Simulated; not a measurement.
# FeNi: further runs on the relaxed cell, part 2 of 3

This session takes FeNi and sets out to see whether it has a gap, which orbitals make up the states near it and how charge is shared and repeat the electronic structure at other levels of theory.

DFT PBE, scalar-relativistic, plane waves, PAW. Steps at another level of theory say so in their titles or inputs.

### 5 Level of theory: r2SCAN

input.yaml reads:

```yaml
crystal:
  lattice:
    - [2.5141570357, 0.0, 0.0]
    - [0.0, 2.5141570357, 0.0]
    - [0.0, 0.0, 3.579561204]
  atoms:
    - { symbol: Fe, position: [0.0, 0.0, 0.0], spin: 4.0 }
    - { symbol: Ni, position: [0.5, 0.5, 0.5], spin: 2.0 }
basis:
  ecutwfc: 500
kpoints:
  mp_grid: { grid: [16, 16, 12] }
  band_path:
    path:
      - [[0.0, 0.0, 0.0], [0.0, 0.5, 0.0], [0.5, 0.5, 0.0], [0.0, 0.0, 0.0], [0.0, 0.0, 0.5], [0.0, 0.5, 0.5], [0.5, 0.5, 0.5], [0.0, 0.0, 0.5]]
      - [[0.0, 0.5, 0.0], [0.0, 0.5, 0.5]]
      - [[0.5, 0.5, 0.0], [0.5, 0.5, 0.5]]
    npoints: 14
hamiltonian:
  xc: r2scan
scf:
  occupations: { method: gaussian, width: 0.1 }
  n_extra_bands: 6
output:
  forces: true
  stress: true
  eigenvalues: true
  populations: true
  dos: { projected: true, de: 0.02, nscf_kmesh: { grid: [24, 24, 18] } }
  bader: true
  write_density: true
  write_potential: true
  elf: true
  volumetric_format: npy
magnetization:
  spin_polarized: true
```

Command:

```console
dft run input.yaml --threads 1 --pin off --max-ram 2560MiB --backend cpu --events-out ev --progress --plain --runs-dir out
```

The log of the run:

```text
Warning: the band count 23 (scf.n_extra_bands) hosts the net moment |M| = 6.0000 μB (N_el = 34) but caps the reachable moment at 2·n_bands − N_el = 12.0000 μB, below the 24 bands that the automatic rule leaves for it — a moment growing past the seed, or the majority channel's smearing tail, pins there with fewer empty majority states than that count leaves; raise or omit scf.n_extra_bands unless the cap is intended
Warning: RAYON_NUM_THREADS=1 ignored (pool sized by the plan → 1); use --threads N
scf.n_extra_bands = 6 over 17 filled bands (N_el = 34.0): the run solves 23 bands
Engine: dft, aarch64-unknown-linux-gnu
Pseudopotentials: kind: paw
Pseudopotential: Fe, paw, valence charge 16, recommended cutoff 500 eV (meta_gga), Fe.paw
Pseudopotential: Ni, paw, valence charge 18, recommended cutoff 500 eV (meta_gga), Ni.paw
Functional definition: r2SCAN
  parameter k0 = 0.174
  parameter k1 = 0.065
  parameter a1 = 4.9479
  exchange = r2scan_x(k0 = k0, k1 = k1, a1 = a1)
  correlation = r2scan_c
Crystal: 2 atoms, lattice volume = 22.626 Å³
Basis set: ecut = 500 eV, 585 PW (Γ), exchange–correlation on 80×80×108 points (64 copies of the dense FFT grid, shifted against one another)
Bands: 23, of which v1, the nominal top of the filled ones, is band 17 counted from 1 (16 counted from 0)
Symmetry: 16 space group operations
Space group: P4/mmm (ITA 123), of the structure as read, at distance tolerance 2.8e-5 Å
Magnetic group: BNS 123.339 (UNI 999), of the structure as read, at distance tolerance 2.8e-5 Å
k-points: 315 of 3072
Non-local potential: Fe, projectors of the file, l = 0: 3, l = 1: 2, l = 2: 3, l = 3: 1
Non-local potential: Ni, projectors of the file, l = 0: 3, l = 1: 2, l = 2: 3, l = 3: 1
PAW form: soft (Blöchl's): semilocal exchange-correlation on the pseudo side does not see the compensation charge
PAW frozen core: Fe, regenerated for the run's functional (the file was generated under x = pbe(κ = 0.804, μ = 0.2195149727645171), c = pbe(β = 0.06672455060314922))
PAW frozen core: Ni, regenerated for the run's functional (the file was generated under x = pbe(κ = 0.804, μ = 0.2195149727645171), c = pbe(β = 0.06672455060314922))
PAW one-centre angular grid: Fe, 590 points (default); XC on 160 Gauss nodes
PAW one-centre angular grid: Ni, 590 points (default); XC on 160 Gauss nodes
Initial density: superposition of atomic densities (chi_scale 0.1, normalization cell)
Starting moments: Σ|m| = 6 μB on 2 of 2 sites
Initial wavefunctions: pseudopotential atomic-orbital guess
Functional: x = r2scan, c = r2scan; τ floored in thin density (d = 2e-4 eV/Å³)
SCF iter   1: F=—  HF=-10329.454756 eV  |F-HF|=—  |Δ(HF+E_count)|=         —  Δρ=8.21e-2 (↑8.21e-2 ↓4.36e-2)  dr2=1.34e0  dr2_τ=2.16e-2  dr2_m=4.49e-1  M=4.558 μB ∫|m|=4.844 μB  β_m=1.00  ethr=3.10e-3  ⟨swp⟩=4.8  Hψ=53862  notcnv=0
Mixer restart at iter 1: flushing history
preconditioner: auto → none  [metal: Δε(μ)=0.001 eV  Ē_g=10.174 eV  σ=0.100 eV  W_gap=0.01  n_scr=6 (ndim 8)  ℏωp=33.1 eV  f_vac=0.000  D(μ)=2.20/eV (n_scr^D=28)  sad-step TF]
SCF iter   2: F=—  HF=-10329.575535 eV  |F-HF|=—  |Δ(HF+E_count)|=   1.21e-1  Δρ=2.98e-2 (↑1.67e-2 ↓2.98e-2)  dr2=2.87e-1  dr2_τ=5.29e-3  dr2_m=3.65e-2  M=4.228 μB ∫|m|=4.793 μB  β_m=1.00  ethr=3.10e-3  ⟨swp⟩=2.6  Hψ=27647  notcnv=0  defer=762  κ⁻¹=1.0e0(r=1)
SCF iter   3: F=—  HF=-10330.250021 eV  |F-HF|=—  |Δ(HF+E_count)|=         —  Δρ=3.91e-2 (↑3.91e-2 ↓1.82e-2)  dr2=2.96e-1  dr2_τ=1.15e-3  dr2_m=8.47e-2  M=3.906 μB ∫|m|=4.523 μB  β_m=1.00  ethr=8.45e-4  ⟨swp⟩=3.1  Hψ=25908  notcnv=0  defer=764
Mixer restart at iter 3: flushing history
SCF iter   4: F=—  HF=-10332.480381 eV  |F-HF|=—  |Δ(HF+E_count)|=    2.23e0  Δρ=1.64e-1 (↑7.02e-2 ↓1.64e-1)  dr2=7.62e0  dr2_τ=7.26e-3  dr2_m=5.33e-1  M=3.574 μB ∫|m|=4.156 μB  β_m=1.00  ethr=1.47e-4  ⟨swp⟩=3.6  Hψ=41784  notcnv=0  defer=787
SCF iter   5: F=—  HF=-10331.504557 eV  |F-HF|=—  |Δ(HF+E_count)|=   9.76e-1  Δρ=1.09e-1 (↑2.93e-2 ↓1.09e-1)  dr2=3.23e0  dr2_τ=2.30e-2  dr2_m=3.63e-1  M=3.618 μB ∫|m|=4.185 μB  β_m=1.00  ethr=1.47e-4  ⟨swp⟩=4.8  Hψ=51051  notcnv=0  defer=816  κ⁻¹=1.0e0(r=1)
SCF iter   6: F=—  HF=-10331.277492 eV  |F-HF|=—  |Δ(HF+E_count)|=   2.27e-1  Δρ=1.32e-2 (↑9.93e-3 ↓1.32e-2)  dr2=8.55e-2  dr2_τ=1.13e-3  dr2_m=2.18e-3  M=3.594 μB ∫|m|=4.161 μB  β_m=1.00  ethr=1.47e-4  ⟨swp⟩=3.1  Hψ=36507  notcnv=0  defer=809  κ⁻¹=1.5e-2(r=2)
SCF iter   7: F=—  HF=-10331.326060 eV  |F-HF|=—  |Δ(HF+E_count)|=   4.86e-2  Δρ=7.60e-3 (↑4.06e-3 ↓7.60e-3)  dr2=2.09e-2  dr2_τ=6.43e-5  dr2_m=1.05e-3  M=3.580 μB ∫|m|=4.147 μB  β_m=1.00  ethr=1.47e-4  ⟨swp⟩=2.2  Hψ=22862  notcnv=0  defer=810  κ⁻¹=2.5e-4(r=3)
SCF iter   8: F=—  HF=-10331.361102 eV  |F-HF|=—  |Δ(HF+E_count)|=   3.50e-2  Δρ=5.54e-3 (↑2.37e-3 ↓5.54e-3)  dr2=9.05e-3  dr2_τ=3.24e-5  dr2_m=7.98e-4  M=3.567 μB ∫|m|=4.129 μB  β_m=1.00  ethr=6.15e-5  ⟨swp⟩=1.4  Hψ=18726  notcnv=0  defer=810  κ⁻¹=1.3e-5(r=4)
SCF iter   9: F=—  HF=-10331.390177 eV  |F-HF|=—  |Δ(HF+E_count)|=   2.91e-2  Δρ=8.31e-4 (↑5.58e-4 ↓8.31e-4)  dr2=9.98e-5  dr2_τ=1.64e-6  dr2_m=3.06e-5  M=3.544 μB ∫|m|=4.094 μB  β_m=1.00  ethr=2.66e-5  ⟨swp⟩=2.0  Hψ=26447  notcnv=0  defer=810  κ⁻¹=1.4e-6(r=5)
SCF iter  10: F=—  HF=-10331.392088 eV  |F-HF|=—  |Δ(HF+E_count)|=   1.91e-3  Δρ=3.88e-4 (↑3.88e-4 ↓2.92e-4)  dr2=3.62e-5  dr2_τ=3.27e-7  dr2_m=3.67e-6  M=3.539 μB ∫|m|=4.084 μB  β_m=1.00  ethr=2.93e-7  ⟨swp⟩=2.1  Hψ=26134  notcnv=0  defer=810  κ⁻¹=1.8e-7(r=6)
SCF iter  11: F=—  HF=-10331.392256 eV  |F-HF|=—  |Δ(HF+E_count)|=   1.68e-4  Δρ=1.71e-4 (↑1.23e-4 ↓1.71e-4)  dr2=6.18e-6  dr2_τ=9.18e-8  dr2_m=6.07e-7  M=3.538 μB ∫|m|=4.081 μB  β_m=1.00  ethr=1.06e-7  ⟨swp⟩=2.0  Hψ=24983  notcnv=0  defer=810  κ⁻¹=1.1e-7(r=7)
SCF iter  12: F=—  HF=-10331.392329 eV  |F-HF|=—  |Δ(HF+E_count)|=   7.27e-5  Δρ=4.68e-5 (↑4.68e-5 ↓4.57e-5)  dr2=5.25e-7  dr2_τ=5.36e-9  dr2_m=1.10e-7  M=3.537 μB ∫|m|=4.079 μB  β_m=1.00  ethr=1.82e-8  ⟨swp⟩=2.1  Hψ=25251  notcnv=0  defer=810  κ⁻¹=8.2e-9(r=8)
SCF iter  13: F=—  HF=-10331.392330 eV  |F-HF|=—  |Δ(HF+E_count)|=   1.75e-6  Δρ=3.12e-5 (↑3.07e-5 ↓3.12e-5)  dr2=5.19e-7  dr2_τ=1.88e-9  dr2_m=1.51e-8  M=3.536 μB ∫|m|=4.079 μB  β_m=1.00  ethr=1.54e-9  ⟨swp⟩=2.4  Hψ=25482  notcnv=0  defer=810  κ⁻¹=7.1e-9(r=8)
SCF iter  14: F=—  HF=-10331.392332 eV  |F-HF|=—  |Δ(HF+E_count)|=   1.30e-6  Δρ=1.54e-5 (↑1.54e-5 ↓1.11e-5)  dr2=5.55e-8  dr2_τ=6.70e-10  dr2_m=5.62e-9  M=3.536 μB ∫|m|=4.079 μB  β_m=1.00  ethr=1.53e-9  ⟨swp⟩=2.2  Hψ=21846  notcnv=0  defer=810  κ⁻¹=2.5e-7(r=8)
SCF iter  15: F=—  HF=-10331.392333 eV  |F-HF|=—  |Δ(HF+E_count)|=   9.00e-7  Δρ=4.95e-6 (↑4.95e-6 ↓3.69e-6)  dr2=5.40e-9  dr2_τ=8.31e-11  dr2_m=5.44e-10  M=3.537 μB ∫|m|=4.079 μB  β_m=1.00  ethr=1.63e-10  ⟨swp⟩=2.0  Hψ=25218  notcnv=0  defer=810  κ⁻¹=8.0e-8(r=8)
SCF iter  16: F=-10331.392333 eV  HF=-10331.392333 eV  |F-HF|=3.91e-9  |Δ(HF+E_count)|=   3.75e-8  Δρ=2.69e-6 (↑1.17e-6 ↓2.69e-6)  dr2=1.66e-9  dr2_τ=1.74e-11  dr2_m=2.94e-10  M=3.537 μB ∫|m|=4.079 μB  ethr=1.59e-11  ⟨swp⟩=9.3  Hψ=95343  notcnv=0
SCF 1 converged in 16 iterations: F = -10331.392333 eV  dr2 = 1.66e-9
this state was not tested for a lower state beside it, because the mixer in use, unlike msr1, does not test its closes by its own steps (another_mixer; see scf.mixing.algorithm and scf.lower_state_search)
NSCF: frozen V_eff on 129 k-points
NSCF: frozen V_eff on 910 k-points
SCF converged after 16 iterations
Magnetization: 3.5366 μB (18.7683 up, 15.2317 down)
Absolute magnetization: 4.0797 μB (∫|ρ↑−ρ↓|, with the PAW one-centre terms)
Spin contamination: 0.1609 ħ² per cell (⟨S²⟩ above its minimum at these occupations)
Per-site moments (μB) at R_I (Å): [(2.968187950663996, 1.03708977722625), (0.7618704475239733, 1.03708977722625)]
Free energy (F): -10331.392333 eV
Harris-Foulkes:  -10331.392333 eV  (|F-HF|=3.91e-9)
Internal energy: -10331.385959 eV  (E = F + TS)
E sigma→0 (E₀):  -10331.389146 eV
Entropy (-TS):   -0.006373 eV (-3.187 meV/atom)
Fermi energy:    18.139655 eV
--- Per-component energies (eV) ---
  E_band       = -556.145153
  E_kinetic    = 629.597472
  E_local      = -5587.553441  (includes V_loc(G=0)·N_el)
  E_nonlocal   = 863.005457
  E_hartree    = 2341.965047
  E_xc         = -191.632272
  E_vxc        = -284.694666  (∫ρ·V_xc dr)
  E_paw        = -3022.926056  (= ΣΔE_a)
  E_vpaw       = -881.304915  (= ΣTr[D̂ρ^β])
  E_aug_tail   = 0.000465  (compensation charges beyond the density's cutoff)
  E_vtau       = 20.872472  (kinetic-family band-sum trace: ∫τ·v_τ [+ j·A + Jᵃ·Aᵃ] dr)
  E_ewald      = -5363.253087
  E_core_change = -0.589544  (= ΣΔE_core)
  E_smearing   = -0.006373  (= −TS)
  E_closure    = 0.000000  (closes the sum)
  Σ components = -10331.392333   (vs F -10331.392333, Δ=0.00e0)
--- Forces (eV/Å), atoms counted from 1 ---
  atom   1  Fe    -0.00000000     0.00000000     0.00000000
  atom   2  Ni     0.00000000     0.00000000     0.00000000
  max |Σ_I F_I| component: 6.31e-30 eV/Å
--- Stress (GPa, compression-positive) ---
       -2.032453       0.000000       0.000000
        0.000000      -2.032453       0.000000
        0.000000       0.000000      -3.930718
  P = ⅓ Tr σ = -2.6652 GPa (-26.652 kbar)
--- Band table (eV; the first three rows and the last of 630) ---
  k-point 0 ↑: bands = ["-89.5593", "-74.6060", "-48.4660", "-48.3975", "-48.3975", "-39.4412", "-39.0873", "-39.0873", "8.8480", "12.3672", "13.0442", "14.9167", "14.9167", "14.9611", "15.8841", "15.8920", "16.9817", "17.1069", "17.1069", "20.3765", "27.1966", "33.0683", "33.0683"]
  k-point 1 ↑: bands = ["-89.5592", "-74.6060", "-48.4660", "-48.3975", "-48.3975", "-39.4416", "-39.0873", "-39.0873", "8.9402", "12.3863", "13.0709", "14.9290", "14.9421", "14.9421", "15.8608", "15.8921", "16.9730", "17.0610", "17.0610", "19.8768", "27.8354", "33.2104", "33.2104"]
  k-point 2 ↑: bands = ["-89.5592", "-74.6060", "-48.4659", "-48.3974", "-48.3974", "-39.4428", "-39.0874", "-39.0874", "9.2134", "12.4331", "13.1490", "14.8360", "15.0171", "15.0171", "15.7704", "15.9145", "16.9308", "16.9308", "16.9483", "18.7557", "29.3779", "33.6275", "33.6275"]
  k-point 314 ↓: bands = ["-88.1379", "-70.0436", "-47.1170", "-47.1170", "-47.0839", "-34.9131", "-34.9131", "-34.7932", "14.4981", "15.4564", "15.4564", "15.6999", "16.5747", "16.5747", "17.5529", "18.9577", "19.9816", "20.8596", "26.4194", "26.4194", "26.6736", "26.6736", "28.4182"]
--- Löwdin populations: 2 sites ---
  site symbol       q [e]    m [muB]
     0     Fe     15.7005     2.9852
     1     Ni     17.8081     0.7470
  spilling = 0.014455 (of n_electrons = 34.000000)
--- Bader charges: 2 sites ---
  site symbol  charge [e]  shift [e]    m [muB]
     0     Fe      0.3170     0.0006     2.9252
     1     Ni     -0.3170     0.0006     0.6115
  estimated error of the sums over rays = 4.7e-4 e
```

Run time: 4.7 min. Hardware: 1 thread of Arm Neoverse N1, shared host; peak memory 0.81 GiB.

Site by site:

| atom | moment in the atom's sphere (μB) | Löwdin electrons | Bader charge (e) | Bader volume (Å³) |
| --- | --- | --- | --- | --- |
| Fe1 | 2.97 | 15.70 | +0.32 | 10.8 |
| Ni2 | 0.76 | 17.81 | -0.32 | 11.8 |

The Löwdin counts miss 0.49 of the 34 electrons, which the atomic orbitals do not span, so they are no charges.

bands.tsv at the labelled points (eV, zero at the Fermi level; the bands nearest the Fermi level):

```
point  band 13 dn  band 14 dn  band 15 dn  band 19 up  band 16 dn  band 17 dn  band 20 up  band 18 dn
    Γ       -1.31       -0.77       -0.55       -1.03        0.79        1.96        2.24        2.06
    X       -1.45       -1.34       -0.74        0.44       -0.72        1.52        0.68        1.65
    M        0.82        1.08        1.70        2.43        1.70        2.11        2.43        2.11
    Γ       -1.31       -0.77       -0.55       -1.03        0.79        1.96        2.24        2.06
    Z       -1.28       -0.96       -0.96       -1.94       -0.51        0.75       -1.31        1.27
    R       -1.18       -0.89       -0.88       -0.49       -0.36        0.94       -0.43        2.01
    A       -1.56       -1.56       -0.59        7.73        0.82        1.84        7.73        2.72
    Z       -1.28       -0.96       -0.96       -1.94       -0.51        0.75       -1.31        1.27
    X       -1.45       -1.34       -0.74        0.44       -0.72        1.52        0.68        1.65
    R       -1.18       -0.89       -0.88       -0.49       -0.36        0.94       -0.43        2.01
    M        0.82        1.08        1.70        2.43        1.70        2.11        2.43        2.11
    A       -1.56       -1.56       -0.59        7.73        0.82        1.84        7.73        2.72
```

States per cell in windows of 1 eV, from dos.tsv and pdos.tsv (zero at the Fermi level):

```csv
from,to,total,Fe 4s,Fe 3d,Ni 4s,Ni 3d
-8,-7,0.22,0.10,0.01,0.10,0.00
-7,-6,0.35,0.13,0.03,0.15,0.02
-6,-5,1.21,0.18,0.56,0.22,0.23
-5,-4,2.37,0.16,1.30,0.13,0.74
-4,-3,3.45,0.11,1.59,0.10,1.56
-3,-2,3.86,0.04,1.29,0.06,2.33
-2,-1,4.63,0.06,1.27,0.06,3.11
-1,0,1.74,0.08,0.68,0.06,0.83
0,1,1.18,0.06,0.56,0.06,0.41
1,2,2.17,0.07,1.48,0.08,0.44
2,3,1.18,0.08,0.74,0.09,0.12
3,4,0.54,0.08,0.16,0.06,0.04
4,5,0.45,0.06,0.10,0.05,0.03
5,6,0.34,0.04,0.04,0.05,0.02
```

A further 16 or so states lie below the table's range.

Density in a lattice plane of the grid's cell (edges 2.51 and 3.58 Å, at 0.000 of the third edge), which holds Fe.

Ten even steps from ' ' (0.18 e/Å³) to '@' (35.72 e/Å³):
```
##**==::                  ::==**
==--::..                  ..::--
......                      ....
                                
                                
                                
                                
                                
                                
                                
                                
                                
                                
                                
                                
                                
......                      ....
==--::..                  ..::--
##**==::                  ::==**
@@%%++::..              ..::++%%
```
Columns run along the first of these edges and rows up along the second, over one cell in 16 and 20 even steps from the bottom left corner. Atoms in the plane (fractional): Fe at (0.00, 0.00).

ELF in the same plane.

Ten even steps from '0' (0.13) to '9' (0.90):
```
9875310111013578
7754210121012457
4432101222101234
2110001232100011
0000012333210000
0000123333321000
0011222232222110
1112222222222211
2222222222222222
2222222222222222
2222222222222222
1112222222222211
0011222232222110
0000123333321000
0000012333210000
2110001232100011
4432101222101234
7754210121012457
9875310111013578
9986310111013689
```
Columns run along the first of these edges and rows up along the second, over one cell in 16 and 20 even steps from the bottom left corner. Atoms in the plane (fractional): Fe at (0.00, 0.00).

Both are smooth fields of the valence electrons: close to the nuclei they are not physical.

Spin density (up less down) in a lattice plane of the grid's cell (edges 2.51 and 3.58 Å, at 0.000 of the third edge), which holds Fe.

Ten even steps from ' ' (-0.04 e/Å³) to '@' (7.99 e/Å³):
```
##**--..                  ..--**
==--::..                  ..::--
::....                      ....
                                
                                
                                
                                
                                
                                
                                
                                
                                
                                
                                
                                
                                
::....                      ....
==--::..                  ..::--
##**--..                  ..--**
@@##==::                  ::==##
```
Columns run along the first of these edges and rows up along the second, over one cell in 16 and 20 even steps from the bottom left corner. Atoms in the plane (fractional): Fe at (0.00, 0.00).

[end of part 2 of 3]
